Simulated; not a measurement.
# SnO2: scans of the energy surface

The task, for SnO2: disturb the structure and relax it again and break the symmetry and see whether a relaxation comes back.

Method: DFT r2SCAN, scalar-relativistic, plane waves, PAW.

1 further run of the same task is left out (set aside as unsound or not needed).

### 1 Starting point

It takes space group I4_1/amd (No. 141, tetragonal). Conventional cell: a = 3.999 Å, b = 3.999 Å, c = 10.204 Å, α = 90.00°, β = 90.00°, γ = 90.00°. Sn (site symmetry -4m2) has 6 O at 2.05 to 2.08 Å in its first shell of neighbours. O (site symmetry 2mm) is surrounded by 3 Sn at 2.05 to 2.08 Å.

Structure file:

```cif
data_structure
_symmetry_space_group_name_H-M 'P 1'
_symmetry_Int_Tables_number 1
_cell_length_a 5.8333
_cell_length_b 5.8333
_cell_length_c 5.8333
_cell_angle_alpha 139.907
_cell_angle_beta 139.907
_cell_angle_gamma 57.994
_cell_volume 81.60
loop_
_atom_site_label
_atom_site_type_symbol
_atom_site_fract_x
_atom_site_fract_y
_atom_site_fract_z
_atom_site_occupancy
Sn1 Sn 0.75000 0.25000 0.50000 1
Sn2 Sn 0.00000 0.00000 0.00000 1
O1 O 0.79637 0.79637 0.00000 1
O2 O 0.95363 0.45363 0.50000 1
O3 O 0.20363 0.20363 0.00000 1
O4 O 0.54637 0.04637 0.50000 1
```

It goes back to an entry of the Materials Project, which need not be the stable form.

This cell was relaxed beforehand with the same method: volume 13.60 Å³/atom, gap on the mesh 2.33 eV.

### 2 The reference cell

The reference gives a free energy of -14351.9134 eV, pressure 0.01 GPa, largest force 0.000 eV/Å and gap on the mesh 2.33 eV. It was computed beforehand with the settings of the runs below.

### 3 The disturbance

All atoms moved at random, sigma 0.15 Å a component. Displacements in the unstrained cell, with the mean shift removed:

| atom | ux (Å) | uy (Å) | uz (Å) |
| --- | --- | --- | --- |
| Sn1 | 0.051 | -0.079 | -0.141 |
| Sn2 | -0.081 | -0.036 | 0.197 |
| O3 | -0.126 | -0.039 | -0.282 |
| O4 | 0.443 | 0.164 | 0.058 |
| O5 | -0.152 | 0.104 | 0.124 |
| O6 | -0.135 | -0.114 | 0.044 |

### 4 Single point of the disturbed structure

File input.yaml:

```yaml
crystal:
  lattice:
    - [-1.9995434675, 1.9995434675, 5.1020851542]
    - [1.9995434675, -1.9995434675, 5.1020851542]
    - [1.9995434675, 1.9995434675, -5.1020851542]
  atoms:
    - { symbol: Sn, position: [0.7164607783, 0.2489204873, 0.4930862149] }
    - { symbol: Sn, position: [0.0102778364, -0.0009745739, -0.0293295997] }
    - { symbol: O, position: [0.7589644305, 0.7372411497, -0.041312463] }
    - { symbol: O, position: [1.0003208702, 0.5700030466, 0.6517671819] }
    - { symbol: O, position: [0.2417081318, 0.1779048336, -0.0120185705] }
    - { symbol: O, position: [0.5222679528, 0.0169050566, 0.4378072363] }
basis:
  ecutwfc: 500
kpoints:
  mp_grid: { grid: [8, 8, 8] }
hamiltonian:
  xc: r2scan
scf:
  occupations: { method: gaussian, width: 0.05 }
output:
  forces: true
  stress: true
  eigenvalues: true
```

The run is started by

```sh
dft run input.yaml --threads 2 --pin off --max-ram 5120MiB --backend cpu --events-out ev --progress --plain --runs-dir out
```

The log of the run, cut to the lines that bear on the results:

```text
Warning: RAYON_NUM_THREADS=2 ignored (pool sized by the plan → 2); use --threads N
[...]
Pseudopotentials: kind: paw
Pseudopotential: Sn, paw, valence charge 14, recommended cutoff 500 eV (meta_gga), Sn.paw
Pseudopotential: O, paw, valence charge 6, recommended cutoff 500 eV (meta_gga), O.paw
Functional definition: r2SCAN
[...]
Crystal: 6 atoms, lattice volume = 81.596 Å³
Basis set: ecut = 500 eV, 2091 PW (Γ), FFT grids on a1+a3, a2+a3, a3, exchange–correlation on 120×120×180 points (64 copies of the dense FFT grid, shifted against one another)
Bands: 32, of which v1, the nominal top of the filled ones, is band 26 counted from 1 (25 counted from 0)
Symmetry: 1 space group operations
[...]
SCF converged after 9 iterations
Free energy (F): -14345.794664 eV
[...]
E sigma→0 (E₀):  -14345.794664 eV
Fermi energy:    7.789416 eV
[...]
--- Forces (eV/Å), atoms counted from 1 ---
  atom   1  Sn    -2.83643178     4.68880705     5.57160845
  atom   2  Sn    15.64323791    -3.61056220     2.92180488
  atom   3  O      5.53989534     0.28208057     0.97858429
  atom   4  O    -19.67481598     0.90153535    -6.90406742
  atom   5  O     -0.02837049    -6.02109192    -0.19211940
  atom   6  O      1.35652105     3.75922243    -2.37578178
[...]
--- Stress (GPa, compression-positive) ---
       43.816369      -3.312496      19.240708
       -3.312500      27.242464      -0.900187
       19.240694      -0.900186      22.608062
  P = ⅓ Tr σ = 31.2223 GPa (312.223 kbar)
--- Band table (eV; the first three rows and the last of 260) ---
[...]
```

Wall time 31 s (2 threads of Intel Xeon 6975P-C (Granite Rapids), shared host); peak memory 0.96 GiB.

(Continued in part 2 of 3.)
